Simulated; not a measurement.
# Li: biaxial against axial strain

The task, for Li: strain the cell in the xy plane and along z independently.

Computed with an electronic-structure code (DFT PBEsol, scalar-relativistic, plane waves, PAW, unless a step's input says otherwise).

## (1) The system as given

It takes space group Fm-3m (No. 225, cubic). Conventional cell: a = 4.404 Å, b = 4.404 Å, c = 4.404 Å, α = 90.00°, β = 90.00°, γ = 90.00°. Li (site symmetry m-3m) is surrounded by 12 Li at 3.11 Å.

Structure file:

```cif
data_structure
_symmetry_space_group_name_H-M 'Fm-3m'
_symmetry_Int_Tables_number 225
_cell_length_a 4.4040
_cell_length_b 4.4040
_cell_length_c 4.4040
_cell_angle_alpha 90.000
_cell_angle_beta 90.000
_cell_angle_gamma 90.000
_cell_volume 85.42
loop_
_atom_site_label
_atom_site_type_symbol
_atom_site_symmetry_multiplicity
_atom_site_Wyckoff_symbol
_atom_site_fract_x
_atom_site_fract_y
_atom_site_fract_z
_atom_site_occupancy
Li1 Li 4 a 0.00000 0.00000 0.00000 1
```

No relaxation comes first: the listed cell is the starting point.

## (2) Zero of the scan

The input, input.yaml:

```yaml
crystal:
  lattice:
    - [0.0, 2.202, 2.202]
    - [2.202, 0.0, 2.202]
    - [2.202, 2.202, 0.0]
  atoms:
    - { symbol: Li, position: [0.0, 0.0, 0.0] }
basis:
  ecutwfc: 420
kpoints:
  mp_grid: { grid: [18, 18, 18] }
hamiltonian:
  xc: pbesol
scf:
  occupations: { method: gaussian, width: 0.15 }
output:
  forces: true
  stress: true
  eigenvalues: true
  write_density: true
  write_potential: true
  elf: true
  volumetric_format: npy
```

The run is started by

```sh
> dft run input.yaml --threads 1 --pin off --max-ram 1228MiB --backend cpu --events-out ev --progress --plain --runs-dir out
```

Output, cut to the lines that bear on the results:

```text
Warning: RAYON_NUM_THREADS=1 ignored (pool sized by the plan → 1); use --threads N
[...]
Pseudopotentials: kind: paw
Pseudopotential: Li, paw, valence charge 3, recommended cutoff 420 eV (normal), Li.paw
Functional definition: PBEsol
[...]
Crystal: 1 atoms, lattice volume = 21.354 Å³
Basis set: ecut = 420 eV, 411 PW (Γ), exchange–correlation on 48×48×48 points (8 copies of the dense FFT grid, shifted against one another)
Bands: 6, of which v1, the nominal top of the filled ones, is band 2 counted from 1 (1 counted from 0)
Symmetry: 48 space group operations
Space group: Fm-3m (ITA 225), of the structure as read, at distance tolerance 2.8e-5 Å
k-points: 195 of 5832
[...]
SCF iter   1: F=—  HF=-203.000972 eV  |F-HF|=—  |Δ(HF+E_count)|=         —  Δρ=1.40e-3  dr2=1.32e-4  ethr=1.77e-3  ⟨swp⟩=4.3  Hψ=8938  notcnv=0
[...]
SCF iter   6: F=-203.000410 eV  HF=-203.000410 eV  |F-HF|=5.68e-14  |Δ(HF+E_count)|=  3.41e-13  Δρ=1.32e-9  dr2=1.30e-16  ethr=1.00e-12  ⟨swp⟩=3.0  Hψ=3835  notcnv=0
[...]
SCF converged after 6 iterations
Free energy (F): -203.000410 eV
[...]
E sigma→0 (E₀):  -202.998039 eV
Entropy (-TS):   -0.004742 eV (-4.742 meV/atom)
Fermi energy:    0.867359 eV
[...]
--- Forces (eV/Å), atoms counted from 1 ---
  atom   1  Li     0.00000000     0.00000000    -0.00000000
[...]
--- Stress (GPa, compression-positive) ---
       -0.705256       0.000000      -0.000000
        0.000000      -0.705256       0.000000
       -0.000000       0.000000      -0.705256
  P = ⅓ Tr σ = -0.7053 GPa (-7.053 kbar)
--- Band table (eV; the first three rows and the last of 195) ---
  k-point 0: bands = ["-45.1673", "-2.6363", "14.7550", "14.7550", "14.7550", "18.4668"]
[...]
```

Wall time 2.7 s (1 thread of an x86-64 CPU, shared host); peak memory 0.34 GiB.

The maps below are laid out on this run's own conventional cell (a, b, c = 4.404, 4.404, 4.404 Å).

Density in a lattice plane of the grid's cell (edges 4.40 and 4.40 Å, at 0.000 of the third edge), which holds Li.

Ten even steps from ' ' (0.05 e/Å³) to '@' (9.45 e/Å³):
```
**++::                                      ::++
::..                                          ..
                                                
                                                
                                                
                                                
                                                
                      ..::..                    
                    ::++**++::                  
                    --##@@##--                  
                    ::++**++::                  
                      ..::..                    
                                                
                                                
                                                
                                                
                                                
::..                                          ..
**++::                                      ::++
@@##--                                      --##
```
Columns run along the first of these edges and rows up along the second, over one cell in 24 and 20 even steps from the bottom left corner. Atoms in the plane (fractional): Li at (0.00, 0.00), Li at (0.50, 0.50).

ELF in the same plane.

Ten even steps from ' ' (0.02) to '@' (1.00):
```
@@@@%%::    ..==++**************++==..    ::##@@
##**--      ::==++****************==::      --**
..        ::--++++**************++++--::        
        ::--==++++++++======++++++++==--::..    
....::--==++++++==--::......::--==++++++==--::..
====++++++++==--::            ..::--==++++++++==
********++++--::        ..        ::--++++******
********++==::      --**##**--      ::==********
********++==..    ::%%@@@@@@##::    ..==++******
********++==..    --@@@@@@@@@@--    ..==++******
********++==..    ::##@@@@@@%%::    ..==++******
**********==::      --**##**--      ::==++******
********++++--::        ..        ::--++++******
====++++++++==--::..            ::--==++++++++==
....::--==++++++==--::......::--==++++++==--::..
      ..::--==++++++++======++++++++==--::      
..        ::--++++**************++++--::        
##**--      ::==****************++==::      --**
@@@@##::    ..==++**************++==..    ::%%@@
@@@@@@--    ..==++**************++==..    --@@@@
```
Columns run along the first of these edges and rows up along the second, over one cell in 24 and 20 even steps from the bottom left corner. Atoms in the plane (fractional): Li at (0.00, 0.00), Li at (0.50, 0.50).

Both are smooth fields of the valence electrons: close to the nuclei they are not physical.

The highest ELF values outside the cores: 0.69 between the atoms, 2.2 Å from Li.

The reference gives a free energy of -203.0004 eV, pressure -0.71 GPa, largest force 0.000 eV/Å and gap on the mesh none (metal).

## (3) The same system, input altered

The input, input.yaml:

```yaml
crystal:
  lattice:
    - [0.0, 2.202, 2.202]
    - [2.202, 0.0, 2.202]
    - [2.202, 2.202, 0.0]
  atoms:
    - { symbol: Li, position: [0.0, 0.0, 0.0] }
basis:
  ecutwfc: 420
kpoints:
  mp_grid: { grid: [1, 1, 1] }
hamiltonian:
  xc: pbesol
scf:
  occupations: { method: gaussian, width: 0.15 }
  max_iter: 60
output:
  forces: true
  eigenvalues: true
  stress: true
```

The run is started by

```sh
> dft run input.yaml --threads 1 --pin off --max-ram 1228MiB --backend cpu --events-out ev --progress --plain --runs-dir out
```

Output, cut to the lines that bear on the results:

```text
Warning: RAYON_NUM_THREADS=1 ignored (pool sized by the plan → 1); use --threads N
[...]
[... 3 set-up lines as earlier in the session ...]
[...]
Crystal: 1 atoms, lattice volume = 21.354 Å³
Basis set: ecut = 420 eV, 411 PW (Γ), exchange–correlation on 48×48×48 points (8 copies of the dense FFT grid, shifted against one another)
Bands: 6, of which v1, the nominal top of the filled ones, is band 2 counted from 1 (1 counted from 0)
[... 2 set-up lines as earlier in the session ...]
k-points: 1
[...]
SCF iter   1: F=—  HF=-205.245518 eV  |F-HF|=—  |Δ(HF+E_count)|=         —  Δρ=2.78e-3  dr2=1.42e-3  ethr=1.77e-3  ⟨swp⟩=4.0  Hψ=42  notcnv=0
[...]
SCF iter   6: F=-205.245982 eV  HF=-205.245982 eV  |F-HF|=0.00e0  |Δ(HF+E_count)|=  6.14e-12  Δρ=2.69e-9  dr2=1.49e-15  ethr=1.00e-12  ⟨swp⟩=1.0  Hψ=15  notcnv=0
[...]
SCF converged after 6 iterations
Free energy (F): -205.245982 eV
[...]
E sigma→0 (E₀):  -205.203668 eV
Entropy (-TS):   -0.084628 eV (-84.628 meV/atom)
Fermi energy:    -2.643688 eV
[...]
--- Forces (eV/Å), atoms counted from 1 ---
  atom   1  Li     0.00000000    -0.00000000    -0.00000000
[...]
--- Stress (GPa, compression-positive) ---
       -7.819099       0.000000       0.000000
       -0.000000      -7.819099      -0.000000
        0.000000      -0.000000      -7.819099
  P = ⅓ Tr σ = -7.8191 GPa (-78.191 kbar)
--- Band table (eV) ---
  k-point 0: bands = ["-45.1021", "-2.6437", "14.7541", "14.7541", "14.7541", "18.4534"]
```

Wall time 0.33 s (1 thread of an x86-64 CPU, shared host); peak memory 0.29 GiB.

## (4) Can this result be trusted?

This run ends as converged. That alone doesn't make the input a sound one.

In the input, kpoints.mp_grid.grid is [1, 1, 1]. The zone is sampled at a single point, which suits only large cells or molecules.

The way back: set kpoints.mp_grid.grid to [18, 18, 18].

```tsv
run	ending	energy change	pressure (GPa)	gap (eV)	force (eV/Å)	cycles	time
step 2	converged	0	-0.7	0.00	0.00	6	2.7 s
altered	converged	-2.25 eV/atom	-7.8	0.00	0.00	6	0.33 s
```

Changing the k-point mesh moves the energy by -2.25 eV/atom, and the pressure goes from -0.7 to -7.8 GPa. The energy is not variational in the mesh, so the sign tells nothing.

## (5) Setting up biaxial against axial strain

The cell is strained by p along both x and y and by q along z, with fractional coordinates fixed.

## (6) Point p = -0.030, q = -0.030

The input, input.yaml:

```yaml
crystal:
  lattice:
    - [0.0, 2.13594, 2.13594]
    - [2.13594, 0.0, 2.13594]
    - [2.13594, 2.13594, 0.0]
  atoms:
    - { symbol: Li, position: [0.0, 0.0, 0.0] }
basis:
  ecutwfc: 420
kpoints:
  mp_grid: { grid: [18, 18, 18] }
hamiltonian:
  xc: pbesol
scf:
  occupations: { method: gaussian, width: 0.15 }
output:
  forces: true
  stress: true
  eigenvalues: true
```

The run is started by

```sh
> dft run input.yaml --threads 1 --pin off --max-ram 1228MiB --backend cpu --events-out ev --progress --plain --runs-dir out
```

Output, cut to the lines that bear on the results:

```text
Warning: RAYON_NUM_THREADS=1 ignored (pool sized by the plan → 1); use --threads N
[...]
[... 3 set-up lines as earlier in the session ...]
[...]
Crystal: 1 atoms, lattice volume = 19.489 Å³
Basis set: ecut = 420 eV, 339 PW (Γ), exchange–correlation on 48×48×48 points (8 copies of the dense FFT grid, shifted against one another)
Bands: 6, of which v1, the nominal top of the filled ones, is band 2 counted from 1 (1 counted from 0)
[... 1 set-up line as earlier in the session ...]
Space group: Fm-3m (ITA 225), of the structure as read, at distance tolerance 2.7e-5 Å
k-points: 195 of 5832
[...]
SCF iter   1: F=—  HF=-203.002639 eV  |F-HF|=—  |Δ(HF+E_count)|=         —  Δρ=1.49e-3  dr2=1.34e-4  ethr=1.77e-3  ⟨swp⟩=4.2  Hψ=8923  notcnv=0
[...]
SCF iter   6: F=-203.002075 eV  HF=-203.002075 eV  |F-HF|=0.00e0  |Δ(HF+E_count)|=  1.99e-13  Δρ=9.14e-10  dr2=9.48e-17  ethr=1.00e-12  ⟨swp⟩=1.6  Hψ=3474  notcnv=0
[...]
SCF converged after 6 iterations
Free energy (F): -203.002075 eV
[...]
E sigma→0 (E₀):  -202.999868 eV
Entropy (-TS):   -0.004414 eV (-4.414 meV/atom)
Fermi energy:    1.153633 eV
[...]
--- Forces (eV/Å), atoms counted from 1 ---
  atom   1  Li     0.00000000     0.00000000     0.00000000
[...]
--- Stress (GPa, compression-positive) ---
        0.498756      -0.000000       0.000000
       -0.000000       0.498756      -0.000000
        0.000000       0.000000       0.498756
  P = ⅓ Tr σ = 0.4988 GPa (4.988 kbar)
--- Band table (eV; the first three rows and the last of 195) ---
  k-point 0: bands = ["-44.7230", "-2.4664", "15.9658", "15.9658", "15.9658", "19.8123"]
[...]
```

Run time: 1.4 s. Hardware: 1 thread of an x86-64 CPU, shared host; peak memory 0.34 GiB.

## (7) Variant: basis.precision f64, mp_grid.grid [22, 22, 22], eigensolver.kind davidson

input.yaml: that of step 6 with these lines changed.

```diff
@@ -9,4 +9,5 @@
   ecutwfc: 420
+  precision: f64
 kpoints:
-  mp_grid: { grid: [18, 18, 18] }
+  mp_grid: { grid: [22, 22, 22] }
 hamiltonian:
@@ -15,5 +16,6 @@
   occupations: { method: gaussian, width: 0.15 }
+  eigensolver: { kind: davidson }
 output:
   forces: true
+  eigenvalues: true
   stress: true
-  eigenvalues: true
```

The run is started by

```sh
> dft run input.yaml --threads 1 --pin off --max-ram 1228MiB --backend cpu --events-out ev --progress --plain --runs-dir out
```

Output, cut to the lines that bear on the results:

```text
Warning: RAYON_NUM_THREADS=1 ignored (pool sized by the plan → 1); use --threads N
[...]
[... 3 set-up lines as earlier in the session ...]
[...]
Crystal: 1 atoms, lattice volume = 19.489 Å³
Basis set: ecut = 420 eV, 339 PW (Γ), exchange–correlation on 48×48×48 points (8 copies of the dense FFT grid, shifted against one another)
Bands: 6, of which v1, the nominal top of the filled ones, is band 2 counted from 1 (1 counted from 0)
[... 2 set-up lines as earlier in the session ...]
k-points: 328 of 10648
[...]
SCF iter   1: F=—  HF=-203.001614 eV  |F-HF|=—  |Δ(HF+E_count)|=         —  Δρ=1.50e-3  dr2=1.35e-4  ethr=1.77e-3  ⟨swp⟩=5.4  Hψ=9346  notcnv=0
[...]
SCF iter   6: F=-203.001058 eV  HF=-203.001058 eV  |F-HF|=0.00e0  |Δ(HF+E_count)|=  5.40e-13  Δρ=1.91e-8  dr2=4.37e-14  ethr=1.00e-12  ⟨swp⟩=2.0  Hψ=2501  notcnv=0
[...]
SCF converged after 6 iterations
Free energy (F): -203.001058 eV
[...]
E sigma→0 (E₀):  -202.998272 eV
Entropy (-TS):   -0.005573 eV (-5.573 meV/atom)
Fermi energy:    1.154459 eV
[...]
--- Forces (eV/Å), atoms counted from 1 ---
  atom   1  Li     0.00000000     0.00000000    -0.00000000
[...]
--- Stress (GPa, compression-positive) ---
        0.510373      -0.000000      -0.000000
       -0.000000       0.510373       0.000000
        0.000000      -0.000000       0.510373
  P = ⅓ Tr σ = 0.5104 GPa (5.104 kbar)
--- Band table (eV; the first three rows and the last of 328) ---
  k-point 0: bands = ["-44.7229", "-2.4664", "15.9659", "15.9659", "15.9659", "19.8123"]
[...]
```

It took 2.7 s on 1 thread of an x86-64 CPU, shared host; peak memory 0.35 GiB.

```tsv
run	ending	energy change	pressure (GPa)	gap (eV)	force (eV/Å)	cycles	time
step 6	converged	0	0.5	0.00	0.00	6	1.4 s
variant	converged	+1.0 meV/atom	0.5	0.00	0.00	6	2.7 s
```

Changing the arithmetic precision, k-point mesh and solver moves the energy by +1.0 meV/atom. Sampling errors of the energy have no fixed sign. Of the settings changed, the mesh is the one that moves energies this far. Cost: 2.7 s against 1.4 s.

## (8) p = -0.030, q = 0.000

input.yaml: that of step 6 with these lines changed.

```diff
@@ -2,4 +2,4 @@
   lattice:
-    - [0.0, 2.13594, 2.13594]
-    - [2.13594, 0.0, 2.13594]
+    - [0.0, 2.13594, 2.202]
+    - [2.13594, 0.0, 2.202]
     - [2.13594, 2.13594, 0.0]
@@ -19 +19,5 @@
   eigenvalues: true
+  write_density: true
+  write_potential: true
+  elf: true
+  volumetric_format: npy
```

The run is started by

```sh
> dft run input.yaml --threads 1 --pin off --max-ram 1228MiB --backend cpu --events-out ev --progress --plain --runs-dir out
```

Output, cut to the lines that bear on the results:

```text
Warning: RAYON_NUM_THREADS=1 ignored (pool sized by the plan → 1); use --threads N
[...]
[... 3 set-up lines as earlier in the session ...]
[...]
Crystal: 1 atoms, lattice volume = 20.092 Å³
Basis set: ecut = 420 eV, 395 PW (Γ), exchange–correlation on 48×48×48 points (8 copies of the dense FFT grid, shifted against one another)
Bands: 6, of which v1, the nominal top of the filled ones, is band 2 counted from 1 (1 counted from 0)
Symmetry: 16 space group operations
Space group: I4/mmm (ITA 139), of the structure as read, at distance tolerance 2.7e-5 Å
k-points: 480 of 5832
[...]
SCF iter   1: F=—  HF=-203.003425 eV  |F-HF|=—  |Δ(HF+E_count)|=         —  Δρ=1.46e-3  dr2=1.34e-4  ethr=1.77e-3  ⟨swp⟩=4.2  Hψ=22007  notcnv=0
[...]
SCF iter   6: F=-203.002859 eV  HF=-203.002859 eV  |F-HF|=0.00e0  |Δ(HF+E_count)|=  8.53e-14  Δρ=1.07e-9  dr2=1.31e-16  ethr=1.00e-12  ⟨swp⟩=3.1  Hψ=9611  notcnv=0
[...]
SCF converged after 6 iterations
Free energy (F): -203.002859 eV
[...]
E sigma→0 (E₀):  -203.000544 eV
Entropy (-TS):   -0.004630 eV (-4.630 meV/atom)
Fermi energy:    1.052561 eV
[...]
--- Forces (eV/Å), atoms counted from 1 ---
  atom   1  Li     0.00000000     0.00000000    -0.00000000
[...]
--- Stress (GPa, compression-positive) ---
        0.122103       0.000000       0.000000
        0.000000       0.122103       0.000000
        0.000000       0.000000      -0.066495
  P = ⅓ Tr σ = 0.0592 GPa (0.592 kbar)
--- Band table (eV; the first three rows and the last of 480) ---
  k-point 0: bands = ["-44.8731", "-2.5263", "15.5462", "15.5462", "15.5742", "19.2919"]
[...]
```

It took 4 s on 1 thread of an x86-64 CPU, shared host; peak memory 0.39 GiB.

Axes a, b and c in the maps are those of this run's conventional cell (a, b, c = 3.021, 3.021, 4.404 Å).

Density in a lattice plane of the grid's cell (edges 3.02 and 4.40 Å, at 0.000 of the third edge), which holds Li.

Values in e/Å³, 12 rows by 8 columns:
```
3.09 0.77 0.07 0.05 0.05 0.05 0.07 0.77
0.09 0.06 0.05 0.05 0.05 0.05 0.05 0.06
0.05 0.05 0.05 0.05 0.05 0.05 0.05 0.05
0.05 0.05 0.05 0.05 0.05 0.05 0.05 0.05
0.05 0.05 0.05 0.05 0.05 0.05 0.05 0.05
0.05 0.05 0.05 0.06 0.06 0.06 0.05 0.05
0.05 0.05 0.05 0.05 0.05 0.05 0.05 0.05
0.05 0.05 0.05 0.05 0.05 0.05 0.05 0.05
0.05 0.05 0.05 0.05 0.05 0.05 0.05 0.05
0.09 0.06 0.05 0.05 0.05 0.05 0.05 0.06
3.09 0.77 0.07 0.05 0.05 0.05 0.07 0.77
9.45 2.87 0.08 0.05 0.05 0.05 0.08 2.87
```
Columns run along the first of these edges and rows up along the second, over one cell in 8 and 12 even steps from the bottom left corner. Atoms in the plane (fractional): Li at (0.00, 0.00).

ELF in the same plane.

Ten even steps from '0' (0.02) to '9' (1.00):
```
9981002454200189
7630003555300036
1100024555420001
0001245666542100
1123456666654321
4455566666665554
6666666656666666
6666665555566666
6666665555566666
7666665555566666
6666665555566666
6666665555566666
6666666656666666
4455566666665554
1123456666654321
0001245666542100
1100024555420001
7630003555300036
9981002454200189
9992002454200299
```
Columns run along the first of these edges and rows up along the second, over one cell in 16 and 20 even steps from the bottom left corner. Atoms in the plane (fractional): Li at (0.00, 0.00).

Both are smooth fields of the valence electrons: close to the nuclei they are not physical.

Outside the cores ELF peaks at 0.71 between the atoms, 2.1 Å from Li.

## (9) Variant: mp_grid.shift [0.5, 0.5, 0.5], scf.algorithm density_mixing

The input, input.yaml:

```yaml
crystal:
  lattice:
    - [0.0, 2.13594, 2.202]
    - [2.13594, 0.0, 2.202]
    - [2.13594, 2.13594, 0.0]
  atoms:
    - { symbol: Li, position: [0.0, 0.0, 0.0] }
basis:
  ecutwfc: 420
kpoints:
  mp_grid: { grid: [18, 18, 18], shift: [0.5, 0.5, 0.5] }
hamiltonian:
  xc: pbesol
scf:
  occupations: { method: gaussian, width: 0.15 }
  algorithm: density_mixing
output:
  forces: true
  eigenvalues: true
  stress: true
```

The run is started by

```sh
> dft run input.yaml --threads 1 --pin off --max-ram 1228MiB --backend cpu --events-out ev --progress --plain --runs-dir out
```

Output, cut to the lines that bear on the results:

```text
Warning: crystal.symmetry: narrowed to the stabiliser of the k-point mesh — unitary ops 16 → 4; excluded 12 operations that carry a point of the 18×18×18 mesh (shift [0.5, 0.5, 0.5]) off the mesh (the run samples exactly the mesh kpoints.mp_grid names, as under crystal.symmetry.detect: [...]
Warning: RAYON_NUM_THREADS=1 ignored (pool sized by the plan → 1); use --threads N
[...]
[... 3 set-up lines as earlier in the session ...]
[...]
Crystal: 1 atoms, lattice volume = 20.092 Å³
Basis set: ecut = 420 eV, 395 PW (Γ), exchange–correlation on 48×48×48 points (8 copies of the dense FFT grid, shifted against one another)
Bands: 6, of which v1, the nominal top of the filled ones, is band 2 counted from 1 (1 counted from 0)
Symmetry: 4 space group operations
k-points: 1539 of 5832
[...]
SCF iter   1: F=—  HF=-203.002574 eV  |F-HF|=—  |Δ(HF+E_count)|=         —  Δρ=1.46e-3  dr2=1.34e-4  ethr=1.77e-3  ⟨swp⟩=4.2  Hψ=70443  notcnv=0
[...]
SCF iter   6: F=-203.002009 eV  HF=-203.002009 eV  |F-HF|=0.00e0  |Δ(HF+E_count)|=  4.83e-13  Δρ=1.07e-9  dr2=1.52e-16  ethr=1.00e-12  ⟨swp⟩=1.6  Hψ=27373  notcnv=0
[...]
SCF converged after 6 iterations
Free energy (F): -203.002009 eV
[...]
E sigma→0 (E₀):  -202.999189 eV
Entropy (-TS):   -0.005640 eV (-5.640 meV/atom)
Fermi energy:    1.044444 eV
[...]
--- Forces (eV/Å), atoms counted from 1 ---
  atom   1  Li     0.00000000     0.00000000     0.00000000
[...]
--- Stress (GPa, compression-positive) ---
        0.117619       0.009368       0.060428
        0.009368       0.117619       0.060428
        0.060428       0.060428      -0.021221
  P = ⅓ Tr σ = 0.0713 GPa (0.713 kbar)
--- Band table (eV; the first three rows and the last of 1539) ---
  k-point 0: bands = ["-44.8728", "-2.5124", "15.3841", "15.5150", "15.5263", "19.0673"]
[...]
```

Run time: 11 s. Hardware: 1 thread of an x86-64 CPU, shared host; peak memory 0.55 GiB.

```tsv
run	ending	energy change	pressure (GPa)	gap (eV)	force (eV/Å)	cycles	time
step 8	converged	0	0.1	0.00	0.00	6	4 s
variant	converged	+0.9 meV/atom	0.1	0.00	0.00	6	11 s
```

Changing the k-point mesh and solver moves the energy by +0.9 meV/atom. Sampling errors of the energy have no fixed sign.

## (10) Point p = -0.030, q = 0.030

The input, input.yaml:

```yaml
crystal:
  lattice:
    - [0.0, 2.13594, 2.26806]
    - [2.13594, 0.0, 2.26806]
    - [2.13594, 2.13594, 0.0]
  atoms:
    - { symbol: Li, position: [0.0, 0.0, 0.0] }
basis:
  ecutwfc: 420
kpoints:
  mp_grid: { grid: [18, 18, 18] }
hamiltonian:
  xc: pbesol
scf:
  occupations: { method: gaussian, width: 0.15 }
output:
  forces: true
  stress: true
  eigenvalues: true
```

The run is started by

```sh
> dft run input.yaml --threads 1 --pin off --max-ram 1228MiB --backend cpu --events-out ev --progress --plain --runs-dir out
```

Output, cut to the lines that bear on the results:

```text
[...]
SCF converged after 6 iterations
Free energy (F): -203.001599 eV
[...]
E sigma→0 (E₀):  -202.999147 eV
Entropy (-TS):   -0.004906 eV (-4.906 meV/atom)
Fermi energy:    0.958126 eV
[...]
--- Forces (eV/Å), atoms counted from 1 ---
  atom   1  Li     0.00000000     0.00000000    -0.00000000
[...]
--- Stress (GPa, compression-positive) ---
       -0.186120       0.000000       0.000000
        0.000000      -0.186120       0.000000
        0.000000       0.000000      -0.604773
  P = ⅓ Tr σ = -0.3257 GPa (-3.257 kbar)
--- Band table (eV; the first three rows and the last of 480) ---
  k-point 0: bands = ["-45.0178", "-2.5811", "15.1579", "15.1579", "15.1877", "18.8138"]
[...]
```

It took 3.9 s on 1 thread of an x86-64 CPU, shared host; peak memory 0.41 GiB.

[end of part 1 of 2]
